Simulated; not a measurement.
# Si: a two-dimensional strain map, part 2 of 4

This session takes Si and sets out to strain the cell in the xy plane and along z independently.

DFT PBE, scalar-relativistic, plane waves, PAW.

## 13. Point p = 0.080, q = -0.080

File input.yaml:

```yaml
crystal:
  lattice:
    - [4.1378228574, 0.0, 0.0]
    - [-2.0689114287, 3.5834597108, 0.0]
    - [0.0, 0.0, 5.8260122402]
  atoms:
    - { symbol: Si, position: [0.3333333333, 0.6666666667, 0.0630095] }
    - { symbol: Si, position: [0.6666666667, 0.3333333333, 0.5630095] }
    - { symbol: Si, position: [0.3333333333, 0.6666666667, 0.4369905] }
    - { symbol: Si, position: [0.6666666667, 0.3333333333, 0.9369905] }
basis:
  ecutwfc: 420
kpoints:
  mp_grid: { grid: [12, 12, 6] }
hamiltonian:
  xc: pbe
scf:
  occupations: { method: gaussian, width: 0.05 }
output:
  forces: true
  stress: true
  eigenvalues: true
```

Command:

```sh
> dft run input.yaml --threads 1 --pin off --max-ram 2560MiB --backend cpu --events-out ev --progress --plain --runs-dir out
```

Output, shortened:

```text
Warning: RAYON_NUM_THREADS=1 ignored (pool sized by the plan → 1); use --threads N
[...]
Pseudopotentials: kind: paw
Pseudopotential: Si, paw, valence charge 4, recommended cutoff 420 eV (normal), Si.paw
Functional definition: PBE
[...]
Crystal: 4 atoms, lattice volume = 86.386 Å³
Basis set: ecut = 420 eV, 1651 PW (Γ), exchange–correlation on 60×60×80 points (8 copies of the dense FFT grid, shifted against one another)
[...]
  atom   3  Si     0.00000000    -0.00000000     2.20491730
  atom   4  Si     0.00000000     0.00000000     2.20491730
[...]
--- Stress (GPa, compression-positive) ---
      -12.759140      -0.000000       0.000000
       -0.000000     -12.759140       0.000000
        0.000000       0.000000      23.296628
  P = ⅓ Tr σ = -0.7406 GPa (-7.406 kbar)
--- Band table (eV; the first three rows and the last of 76) ---
  k-point 0: bands = ["-6.1058", "-2.7808", "-1.5868", "3.5003", "3.5003", "4.9740", "5.2377", "5.8961", "5.8961", "6.8676", "6.8676", "7.7578"]
[...]
```

Wall time 5.2 s (1 thread of Intel Xeon at 2.70GHz, shared host); peak memory 0.38 GiB.

## 14. The same system, input altered

input.yaml: that of step 13 with these lines changed.

```diff
@@ -18,5 +18,7 @@
   occupations: { method: gaussian, width: 0.05 }
+  max_iter: 75
 output:
   forces: true
+  eigenvalues: true
   stress: true
-  eigenvalues: true
+total_charge: -4
```

Command:

```sh
> dft run input.yaml --threads 1 --pin off --max-ram 2560MiB --backend cpu --events-out ev --progress --plain --runs-dir out
```

Output, shortened:

```text
Warning: RAYON_NUM_THREADS=1 ignored (pool sized by the plan → 1); use --threads N
[...]
[... 3 set-up lines as earlier in the session ...]
[...]
Crystal: 4 atoms, lattice volume = 86.386 Å³
Basis set: ecut = 420 eV, 1651 PW (Γ), exchange–correlation on 60×60×80 points (8 copies of the dense FFT grid, shifted against one another)
[...]
  atom   4  Si    -0.00000000    -0.00000000     1.32951001
[...]
--- Stress (GPa, compression-positive) ---
      -14.505844       0.000000       0.000000
        0.000000     -14.505844       0.000000
        0.000000       0.000000     -10.370060
  P = ⅓ Tr σ = -13.1272 GPa (-131.272 kbar)
--- Band table (eV; the first three rows and the last of 76) ---
  k-point 0: bands = ["-6.6581", "-3.2364", "-2.1318", "3.0304", "3.0304", "4.3392", "4.8443", "5.5226", "5.5226", "6.1621", "6.1621", "7.4516", "9.3898", "9.3898", "10.1580", "10.1580", "10.3169", "10.4429"]
[...]
```

Run time: 9.5 s. Hardware: 1 thread of Intel Xeon at 2.70GHz, shared host; peak memory 0.4 GiB.

## 15. Checking the result

The run converged and reported no error. That alone doesn't make the input a sound one.

The suspect setting: total_charge is -4. The typed charge changes the electron count, so this is no longer the system that was meant.

To undo it: delete total_charge (the default then holds).

| run | ending | energy change | pressure (GPa) | gap (eV) | force (eV/Å) | cycles | time |
| --- | --- | --- | --- | --- | --- | --- | --- |
| step 13 | converged | - | -0.7 | 0.00 | 2.20 | 6 | 5.2 s |
| altered | converged | not comparable | -13.1 | 0.00 | 1.33 | 7 | 9.5 s |

After a change of charge the difference of the totals has no physical meaning; the pressure goes from -0.7 to -13.1 GPa and the largest force goes from 2.20 to 1.33 eV/Å. A charged periodic cell is neutralised by a uniform background, so its energy and pressure also depend on the cell's size. Cost: 7 SCF cycles against 6, 9.5 s against 5.2 s.

## 16. At p = 0.080, q = 0.000

input.yaml: that of step 13 with these lines changed.

```diff
@@ -4,3 +4,3 @@
     - [-2.0689114287, 3.5834597108, 0.0]
-    - [0.0, 0.0, 5.8260122402]
+    - [0.0, 0.0, 6.3326220002]
   atoms:
```

Command:

```sh
> dft run input.yaml --threads 1 --pin off --max-ram 2560MiB --backend cpu --events-out ev --progress --plain --runs-dir out
```

Output, shortened:

```text
[...]
SCF converged after 6 iterations
Free energy (F): -2542.632212 eV
[...]
E sigma→0 (E₀):  -2542.632153 eV
Entropy (-TS):   -0.000119 eV (-0.030 meV/atom)
Fermi energy:    4.898815 eV
[...]
--- Forces (eV/Å), atoms counted from 1 ---
  atom   1  Si    -0.00000000    -0.00000000    -0.57496300
  atom   2  Si     0.00000000     0.00000000    -0.57496300
  atom   3  Si    -0.00000000    -0.00000000     0.57496300
  atom   4  Si     0.00000000     0.00000000     0.57496300
[...]
--- Stress (GPa, compression-positive) ---
      -12.415146       0.000000       0.000000
        0.000000     -12.415146       0.000000
        0.000000       0.000000      -0.299822
  P = ⅓ Tr σ = -8.3767 GPa (-83.767 kbar)
--- Band table (eV; the first three rows and the last of 76) ---
  k-point 0: bands = ["-6.3007", "-3.8681", "-1.8416", "3.2376", "3.2376", "4.5690", "4.8031", "4.9315", "4.9315", "6.4193", "6.5484", "6.5484"]
[...]
```

Wall time 6.2 s (1 thread of Intel Xeon at 2.70GHz, shared host); peak memory 0.39 GiB.

## 17. Changed: mixing.algorithm anderson, mixing.beta 0.5, mixing.ndim 8, n_extra_bands 4

input.yaml: that of step 16 with these lines changed.

```diff
@@ -18,5 +18,7 @@
   occupations: { method: gaussian, width: 0.05 }
+  mixing: { algorithm: anderson, beta: 0.5, ndim: 8 }
+  n_extra_bands: 4
 output:
   forces: true
+  eigenvalues: true
   stress: true
-  eigenvalues: true
```

Command:

```sh
> dft run input.yaml --threads 1 --pin off --max-ram 2560MiB --backend cpu --events-out ev --progress --plain --runs-dir out
```

Output, shortened:

```text
Warning: RAYON_NUM_THREADS=1 ignored (pool sized by the plan → 1); use --threads N
scf.n_extra_bands = 4 over 8 filled bands (N_el = 16.0): the run solves 12 bands
[...]
[... 3 set-up lines as earlier in the session ...]
[...]
Crystal: 4 atoms, lattice volume = 93.898 Å³
[...]
  atom   3  Si    -0.00000000    -0.00000000     0.57495975
  atom   4  Si     0.00000000     0.00000000     0.57495975
[...]
--- Stress (GPa, compression-positive) ---
      -12.415157       0.000000       0.000000
        0.000000     -12.415157       0.000000
        0.000000       0.000000      -0.299917
  P = ⅓ Tr σ = -8.3767 GPa (-83.767 kbar)
--- Band table (eV; the first three rows and the last of 76) ---
  k-point 0: bands = ["-6.3007", "-3.8681", "-1.8416", "3.2376", "3.2376", "4.5690", "4.8031", "4.9315", "4.9315", "6.4193", "6.5484", "6.5484"]
[...]
```

Wall time 6.1 s (1 thread of Intel Xeon at 2.70GHz, shared host); peak memory 0.39 GiB.

| run | ending | energy change | pressure (GPa) | gap (eV) | force (eV/Å) | cycles | time |
| --- | --- | --- | --- | --- | --- | --- | --- |
| step 16 | converged | 0 | -8.4 | 0.00 | 0.57 | 6 | 6.2 s |
| variant | converged | 0.0 meV/atom | -8.4 | 0.00 | 0.57 | 6 | 6.1 s |

Energy and cycle count are those of the reference, so the change (mixing) left the result and the number of cycles as they were.

## 18. At p = 0.080, q = 0.080

input.yaml: that of step 16 with these lines changed.

```diff
@@ -4,3 +4,3 @@
     - [-2.0689114287, 3.5834597108, 0.0]
-    - [0.0, 0.0, 6.3326220002]
+    - [0.0, 0.0, 6.8392317602]
   atoms:
```

Command:

```sh
> dft run input.yaml --threads 1 --pin off --max-ram 2560MiB --backend cpu --events-out ev --progress --plain --runs-dir out
```

Output, shortened:

```text
[...]
SCF converged after 6 iterations
Free energy (F): -2542.313995 eV
[...]
E sigma→0 (E₀):  -2542.313995 eV
Fermi energy:    4.381575 eV
[...]
--- Forces (eV/Å), atoms counted from 1 ---
  atom   1  Si    -0.00000000     0.00000000    -0.07309605
  atom   2  Si    -0.00000000    -0.00000000    -0.07309605
  atom   3  Si     0.00000000     0.00000000     0.07309605
  atom   4  Si     0.00000000    -0.00000000     0.07309605
[...]
--- Stress (GPa, compression-positive) ---
      -11.747348       0.000000       0.000000
       -0.000000     -11.747348       0.000000
        0.000000       0.000000     -11.818621
  P = ⅓ Tr σ = -11.7711 GPa (-117.711 kbar)
--- Band table (eV; the first three rows and the last of 76) ---
  k-point 0: bands = ["-6.5070", "-4.7407", "-2.0412", "2.9696", "2.9696", "3.9272", "4.1636", "4.1636", "4.5956", "4.9422", "6.2404", "6.2404"]
[...]
```

Run time: 8 s. Hardware: 1 thread of Intel Xeon at 2.70GHz, shared host; peak memory 0.4 GiB.

## 19. Point p = -0.080, q = -0.040

input.yaml: that of step 18 with these lines changed.

```diff
@@ -2,5 +2,5 @@
   lattice:
-    - [4.1378228574, 0.0, 0.0]
-    - [-2.0689114287, 3.5834597108, 0.0]
-    - [0.0, 0.0, 6.8392317602]
+    - [3.5248120637, 0.0, 0.0]
+    - [-1.7624060319, 3.0525767907, 0.0]
+    - [0.0, 0.0, 6.0793171202]
   atoms:
@@ -22 +22,5 @@
   eigenvalues: true
+  write_density: true
+  write_potential: true
+  elf: true
+  volumetric_format: npy
```

Command:

```sh
> dft run input.yaml --threads 1 --pin off --max-ram 2560MiB --backend cpu --events-out ev --progress --plain --runs-dir out
```

Output, shortened:

```text
[...]
SCF converged after 6 iterations
Free energy (F): -2541.780353 eV
[...]
E sigma→0 (E₀):  -2541.780324 eV
Entropy (-TS):   -0.000058 eV (-0.014 meV/atom)
Fermi energy:    8.914659 eV
[...]
--- Forces (eV/Å), atoms counted from 1 ---
  atom   1  Si    -0.00000000    -0.00000000     1.04533985
  atom   2  Si     0.00000000     0.00000000     1.04533985
  atom   3  Si    -0.00000000    -0.00000000    -1.04533985
  atom   4  Si     0.00000000     0.00000000    -1.04533985
[...]
--- Stress (GPa, compression-positive) ---
       36.702983      -0.000000       0.000000
       -0.000000      36.702983       0.000000
        0.000000       0.000000      21.751337
  P = ⅓ Tr σ = 31.7191 GPa (317.191 kbar)
--- Band table (eV; the first three rows and the last of 76) ---
  k-point 0: bands = ["-4.9436", "-2.4149", "0.5007", "7.3564", "7.3564", "8.2887", "8.9635", "8.9635", "10.5982", "11.0103", "11.0173", "11.0173"]
[...]
```

Wall time 8.5 s (1 thread of Intel Xeon at 2.70GHz, shared host); peak memory 0.36 GiB.

Density in a lattice plane of the grid's cell (edges 3.52 and 6.08 Å, at 0.333 of the third edge), which holds Si.

Ten even steps from '0' (0.06 e/Å³) to '9' (0.61 e/Å³):
```
54334676200367
42223455211355
21011245655653
10000136899752
10000135899742
10000136899753
21001245655653
42223455211355
54334676200367
65445787422588
54445667645676
43333444433444
22222221111112
11111100000001
11111000000000
11111100000001
22222221111112
43333444433444
54445666544676
65445787422588
```
Columns run along the first of these edges and rows up along the second, over one cell in 14 and 20 even steps from the bottom left corner. Atoms in the plane (fractional): Si at (0.67, 0.56), Si at (0.67, 0.94).

ELF in the same plane.

Values, 12 rows by 6 columns:
```
0.73 0.45 0.73 0.42 0.40 0.42
0.40 0.15 0.40 0.65 0.74 0.65
0.28 0.05 0.29 0.85 0.95 0.85
0.41 0.15 0.41 0.65 0.73 0.65
0.74 0.46 0.74 0.41 0.43 0.41
0.85 0.59 0.85 0.70 0.19 0.70
0.74 0.48 0.74 0.69 0.39 0.69
0.41 0.42 0.41 0.28 0.19 0.28
0.28 0.49 0.28 0.08 0.04 0.08
0.40 0.42 0.40 0.28 0.19 0.28
0.73 0.48 0.73 0.69 0.37 0.69
0.86 0.60 0.86 0.71 0.16 0.71
```
Columns run along the first of these edges and rows up along the second, over one cell in 6 and 12 even steps from the bottom left corner. Atoms in the plane (fractional): Si at (0.67, 0.56), Si at (0.67, 0.94).

Both are smooth fields of the valence electrons: close to the nuclei they are not physical.

The highest ELF values outside the cores: 0.96 on the Si–Si line, 1.1 Å from Si.

## 20. p = -0.080, q = 0.040

input.yaml: that of step 19 with these lines changed.

```diff
@@ -4,3 +4,3 @@
     - [-1.7624060319, 3.0525767907, 0.0]
-    - [0.0, 0.0, 6.0793171202]
+    - [0.0, 0.0, 6.5859268802]
   atoms:
```

Command:

```sh
> dft run input.yaml --threads 1 --pin off --max-ram 2560MiB --backend cpu --events-out ev --progress --plain --runs-dir out
```

Output, shortened:

```text
[...]
SCF converged after 6 iterations
Free energy (F): -2542.065559 eV
[...]
E sigma→0 (E₀):  -2542.065544 eV
Entropy (-TS):   -0.000029 eV (-0.007 meV/atom)
Fermi energy:    8.097920 eV
[...]
--- Forces (eV/Å), atoms counted from 1 ---
  atom   1  Si     0.00000000    -0.00000000     1.73245034
  atom   2  Si    -0.00000000     0.00000000     1.73245034
  atom   3  Si    -0.00000000    -0.00000000    -1.73245034
  atom   4  Si    -0.00000000     0.00000000    -1.73245034
[...]
--- Stress (GPa, compression-positive) ---
       30.014666       0.000000       0.000000
        0.000000      30.014666       0.000000
        0.000000       0.000000      -2.306711
  P = ⅓ Tr σ = 19.2409 GPa (192.409 kbar)
--- Band table (eV; the first three rows and the last of 76) ---
  k-point 0: bands = ["-5.3233", "-3.5144", "0.0723", "6.9418", "6.9418", "7.0111", "8.0339", "8.0339", "8.2283", "10.5729", "10.5729", "10.7091"]
[...]
```

Wall time 8.1 s (1 thread of Intel Xeon at 2.70GHz, shared host); peak memory 0.37 GiB.

Density in a lattice plane of the grid's cell (edges 3.52 and 6.59 Å, at 0.333 of the third edge), which holds Si.

Ten even steps from ' ' (0.04 e/Å³) to '@' (0.51 e/Å³):
```
**++==++**@@##::  ::##@@
==--::--==****--..--****
::......::==**######**==
..      ..--**%%@@%%**--
..      ..--++%%@@%%++::
..      ..--**%%@@%%**--
::......::==**##**##**==
==--::--==****--..--****
**++==++**@@##::  ::##@@
##**++**##@@@@++--++@@@@
**++++++**##%%******%%##
========================
::::::::::::..........::
....::......          ..
..........              
....::......          ..
::::::::::::..........::
========================
**++++++**##%%**++**%%##
%%**++**%%@@@@++--++@@@@
```
Columns run along the first of these edges and rows up along the second, over one cell in 12 and 20 even steps from the bottom left corner. Atoms in the plane (fractional): Si at (0.67, 0.56), Si at (0.67, 0.94).

ELF in the same plane.

Values, 12 rows by 6 columns:
```
0.73 0.42 0.73 0.44 0.42 0.44
0.40 0.13 0.40 0.68 0.76 0.68
0.28 0.04 0.28 0.84 0.95 0.84
0.39 0.12 0.39 0.69 0.79 0.69
0.73 0.42 0.73 0.44 0.45 0.44
0.85 0.59 0.85 0.71 0.18 0.71
0.73 0.50 0.73 0.66 0.37 0.66
0.39 0.44 0.39 0.23 0.14 0.23
0.28 0.48 0.28 0.06 0.03 0.06
0.40 0.44 0.40 0.23 0.14 0.23
0.73 0.50 0.73 0.66 0.37 0.66
0.85 0.60 0.85 0.72 0.16 0.72
```
Columns run along the first of these edges and rows up along the second, over one cell in 6 and 12 even steps from the bottom left corner. Atoms in the plane (fractional): Si at (0.67, 0.56), Si at (0.67, 0.94).

Both are smooth fields of the valence electrons: close to the nuclei they are not physical.

Maxima of ELF outside the ion cores: 0.96 on the Si–Si line, 1.1 Å from Si.

## 21. p = -0.040, q = -0.080

input.yaml: that of step 20 with these lines changed.

```diff
@@ -2,5 +2,5 @@
   lattice:
-    - [3.5248120637, 0.0, 0.0]
-    - [-1.7624060319, 3.0525767907, 0.0]
-    - [0.0, 0.0, 6.5859268802]
+    - [3.6780647621, 0.0, 0.0]
+    - [-1.8390323811, 3.1852975207, 0.0]
+    - [0.0, 0.0, 5.8260122402]
   atoms:
@@ -22,5 +22 @@
   eigenvalues: true
-  write_density: true
-  write_potential: true
-  elf: true
-  volumetric_format: npy
```

Command:

```sh
> dft run input.yaml --threads 1 --pin off --max-ram 2560MiB --backend cpu --events-out ev --progress --plain --runs-dir out
```

Output, shortened:

```text
[...]
SCF converged after 6 iterations
Free energy (F): -2542.252439 eV
[...]
E sigma→0 (E₀):  -2542.252263 eV
Entropy (-TS):   -0.000351 eV (-0.088 meV/atom)
Fermi energy:    8.237706 eV
[...]
--- Forces (eV/Å), atoms counted from 1 ---
  atom   1  Si     0.00000000    -0.00000000    -0.87855744
  atom   2  Si     0.00000000     0.00000000    -0.87855744
  atom   3  Si    -0.00000000    -0.00000000     0.87855744
  atom   4  Si     0.00000000    -0.00000000     0.87855744
[...]
--- Stress (GPa, compression-positive) ---
       18.421925       0.000000       0.000000
        0.000000      18.421925       0.000000
        0.000000       0.000000      34.497627
  P = ⅓ Tr σ = 23.7805 GPa (237.805 kbar)
--- Band table (eV; the first three rows and the last of 76) ---
  k-point 0: bands = ["-5.1319", "-2.0645", "0.1612", "6.3223", "6.3223", "8.0151", "8.3944", "8.3944", "9.3064", "9.9597", "9.9597", "11.5256"]
[...]
```

It took 4.3 s on 1 thread of Intel Xeon at 2.70GHz, shared host; peak memory 0.36 GiB.

## 22. Changed: ecutwfc 200 eV, xc rpbe

input.yaml: that of step 21 with these lines changed.

```diff
@@ -11,3 +11,3 @@
 basis:
-  ecutwfc: 420
+  ecutwfc: "200 eV"
 kpoints:
@@ -15,3 +15,3 @@
 hamiltonian:
-  xc: pbe
+  xc: rpbe
 scf:
@@ -20,3 +20,3 @@
   forces: true
+  eigenvalues: true
   stress: true
-  eigenvalues: true
```

Command:

```sh
> dft run input.yaml --threads 1 --pin off --max-ram 2560MiB --backend cpu --events-out ev --progress --plain --runs-dir out
```

Output, shortened:

```text
Warning: basis.ecutwfc = 200 eV is below the records' recommended 420 eV, and the density's cutoff is lower with it unless basis.ecutrho_ratio is high enough to keep the records' density cutoff: compare with a run at a higher cutoff
Warning: RAYON_NUM_THREADS=1 ignored (pool sized by the plan → 1); use --threads N
[...]
[... 2 set-up lines as earlier in the session ...]
Functional definition: RPBE
[...]
Crystal: 4 atoms, lattice volume = 68.256 Å³
[...]
  atom   1  Si     0.00000000     0.00000000    -0.89344779
  atom   2  Si     0.00000000     0.00000000    -0.89344779
  atom   3  Si    -0.00000000    -0.00000000     0.89344779
  atom   4  Si     0.00000000     0.00000000     0.89344779
[...]
--- Stress (GPa, compression-positive) ---
       22.722716       0.000000       0.000000
        0.000000      22.722716       0.000000
        0.000000       0.000000      38.705504
  P = ⅓ Tr σ = 28.0503 GPa (280.503 kbar)
--- Band table (eV; the first three rows and the last of 76) ---
  k-point 0: bands = ["-5.0351", "-1.9592", "0.2866", "6.4764", "6.4764", "8.2152", "8.5492", "8.5492", "9.4692", "10.1133", "10.1133", "11.7112"]
[...]
```

Wall time 2.1 s (1 thread of Intel Xeon at 2.70GHz, shared host); peak memory 0.31 GiB.

| run | ending | energy change | pressure (GPa) | gap (eV) | force (eV/Å) | cycles | time |
| --- | --- | --- | --- | --- | --- | --- | --- |
| step 21 | converged | - | 23.8 | 0.00 | 0.88 | 6 | 4.3 s |
| variant | converged | not comparable | 28.1 | 0.00 | 0.89 | 6 | 2.1 s |

After a change of functional the difference of the totals has no physical meaning; the pressure goes from 23.8 to 28.1 GPa. The cutoff changed too. The cutoff is under what these potentials recommend, as the log warns, so basis error is mixed in. Cost: 2.1 s against 4.3 s.

## 23. Point p = -0.040, q = 0.000

input.yaml: that of step 21 with these lines changed.

```diff
@@ -4,3 +4,3 @@
     - [-1.8390323811, 3.1852975207, 0.0]
-    - [0.0, 0.0, 5.8260122402]
+    - [0.0, 0.0, 6.3326220002]
   atoms:
```

Command:

```sh
> dft run input.yaml --threads 1 --pin off --max-ram 2560MiB --backend cpu --events-out ev --progress --plain --runs-dir out
```

Output, shortened:

```text
[...]
SCF converged after 6 iterations
Free energy (F): -2542.898794 eV
[...]
E sigma→0 (E₀):  -2542.898794 eV
Fermi energy:    7.562538 eV
[...]
--- Forces (eV/Å), atoms counted from 1 ---
  atom   1  Si     0.00000000    -0.00000000     0.59266327
  atom   2  Si    -0.00000000     0.00000000     0.59266327
  atom   3  Si     0.00000000    -0.00000000    -0.59266327
  atom   4  Si    -0.00000000     0.00000000    -0.59266327
[...]
--- Stress (GPa, compression-positive) ---
       14.340097       0.000000       0.000000
        0.000000      14.340097       0.000000
        0.000000       0.000000       3.751412
  P = ⅓ Tr σ = 10.8105 GPa (108.105 kbar)
--- Band table (eV; the first three rows and the last of 76) ---
  k-point 0: bands = ["-5.4652", "-3.2543", "-0.2601", "5.9447", "5.9447", "6.8511", "7.3682", "7.3682", "9.0598", "9.0662", "9.5414", "9.5414"]
[...]
```

It took 4.5 s on 1 thread of Intel Xeon at 2.70GHz, shared host; peak memory 0.37 GiB.

## 24. Variant: dispersion d4, eigensolver.kind davidson, accuracy medium, ecutwfc left out

input.yaml: that of step 23 with these lines changed.

```diff
@@ -10,4 +10,2 @@
     - { symbol: Si, position: [0.6666666667, 0.3333333333, 0.9369905] }
-basis:
-  ecutwfc: 420
 kpoints:
@@ -16,7 +14,10 @@
   xc: pbe
+  dispersion: d4
 scf:
   occupations: { method: gaussian, width: 0.05 }
+  eigensolver: { kind: davidson }
 output:
   forces: true
+  eigenvalues: true
   stress: true
-  eigenvalues: true
+accuracy: medium
```

Command:

```sh
> dft run input.yaml --threads 1 --pin off --max-ram 2560MiB --backend cpu --events-out ev --progress --plain --runs-dir out
```

Output, shortened:

```text
Warning: RAYON_NUM_THREADS=1 ignored (pool sized by the plan → 1); use --threads N
[...]
[... 3 set-up lines as earlier in the session ...]
[...]
Crystal: 4 atoms, lattice volume = 74.191 Å³
Basis set: ecut = 420 eV, 1473 PW (Γ), exchange–correlation on 50×50×90 points (8 copies of the dense FFT grid, shifted against one another)
[...]
  atom   3  Si     0.00000000    -0.00000000    -0.59508950
  atom   4  Si    -0.00000000     0.00000000    -0.59508950
[...]
--- Stress (GPa, compression-positive) ---
       11.336719       0.000000       0.000000
        0.000000      11.336719       0.000000
        0.000000       0.000000       0.761095
  P = ⅓ Tr σ = 7.8115 GPa (78.115 kbar)
--- Band table (eV; the first three rows and the last of 76) ---
  k-point 0: bands = ["-5.4652", "-3.2543", "-0.2602", "5.9447", "5.9447", "6.8511", "7.3683", "7.3683", "9.0598", "9.0662", "9.5414"]
[...]
```

It took 6.5 s on 1 thread of Intel Xeon at 2.70GHz, shared host; peak memory 0.35 GiB.

| run | ending | energy change | pressure (GPa) | gap (eV) | force (eV/Å) | cycles | time |
| --- | --- | --- | --- | --- | --- | --- | --- |
| step 23 | converged | 0 | 10.8 | 0.39 | 0.59 | 6 | 4.5 s |
| variant | converged | -357.1 meV/atom (offset of the dispersion model) | 7.8 | 0.39 | 0.60 | 6 | 6.5 s |

Changing the dispersion term and solver moves the energy by -357.1 meV/atom, and the pressure goes from 10.8 to 7.8 GPa. The dispersion term adds attraction between atoms and pulls the pressure down. Cost: 6.5 s against 4.5 s.

(Part 2 of 4 ends here.)
